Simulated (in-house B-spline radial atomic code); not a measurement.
**U⁴⁶⁺: a scan of exact exchange under G0W0**

Question: is there a share of exact exchange at which G0W0 leaves the highest level of U⁴⁶⁺ where the start put it?

Method: RPA, second order, AC-SOSEX and G0W0 (contour deformation) on a scalar-relativistic mean field, all electrons; no spin-orbit coupling, Breit or QED terms, no two-electron picture change. Code: an in-house B-spline radial atomic code, version 1.

### Step 1. What is computed

* element: uranium (Z = 92)
* charge: +46
* electrons: 46
* configuration: [Kr] 4d10
* Hamiltonian: scalar-relativistic (spin-free one-electron X2C), finite nucleus
* shares of exact exchange: 0.00, 0.10, 0.20, 0.30, 0.40, 0.50, 0.60, 0.70, 0.80, 0.90, 1.00

The outer shells:

U46+
```
[Kr] core
4d [↑↓][↑↓][↑↓][↑↓][↑↓]
```

### Step 2. Run with 0 % exact exchange

Settings, as recorded:

```ini
Z = 92
electrons = 46.0
configuration = [Kr] 4d10
hamiltonian = x2c
method = pbeh
lmax = 9
exact_exchange_fraction = 0.0
rms_radius = 5.8571
spin_polarised = False
box_radius = 2.23
intervals = 60
```

On the command line:

```sh
> python run_gw.py task.json out
```

One command runs all members of the session, one after another, from task.json.

After this run come: Run with 10 % exact exchange; Run with 20 % exact exchange; Run with 30 % exact exchange; Run with 40 % exact exchange; Run with 50 % exact exchange; Run with 60 % exact exchange; Run with 70 % exact exchange; Run with 80 % exact exchange; Run with 90 % exact exchange; Run with 100 % exact exchange.

Q: Predict the outcome of this session. Wanted: highest level, mean field; highest level, G0W0; RPA correlation energy; RPA+SOSEX.

As calculated:

| quantity | value |
| --- | --- |
| highest level, mean field (range over the runs) | -2606.05 to -2566.16 eV |
| highest level, G0W0 (range over the runs) | -2604.22 to -2603.89 eV |
| RPA correlation energy | -4.424 to -4.241 hartree |
| RPA+SOSEX | -3.1696 to -3.0334 hartree |
| tabulated theoretical ionisation energy (4d shell) | 2578.0 ± 4 eV (NIST Atomic Spectra Database, ionization energies) |
| G0W0 removal energy less that value | +25.9 to +26.2 eV |

**Reading.** The starts spread the highest level over 39.9 eV; after G0W0 0.33 eV remain, 0.84 % of that. Without exact exchange the level is bound too weakly, and G0W0 lowers it by 38 eV. The correction changes sign near 95 % exact exchange, where the start's level already equals its G0W0 level. RPA gives the most correlation at 0 % exact exchange and the least at 100 % exact exchange (4.1 % apart); over the runs it loosely follows the gap of the start, as smaller excitation energies give more correlation. All runs miss the tabulated theoretical ionisation energy, 2578.0 ± 4 eV, by about +26.1 eV (+1.0 %), far more than they differ among themselves. Without spin-orbit coupling the level is the average over j, while the tabulated threshold takes the electron from j = 5/2, which is bound less; that pushes the computed values up by a part of the shell's splitting. Spin-orbit coupling, which splits the 4d shell strongly in so heavy an element, is left out.

Run times: 11 timed runs behind this needed 1.2 to 2 s of wall time each (median 1.3 s), on one thread (processor not recorded).
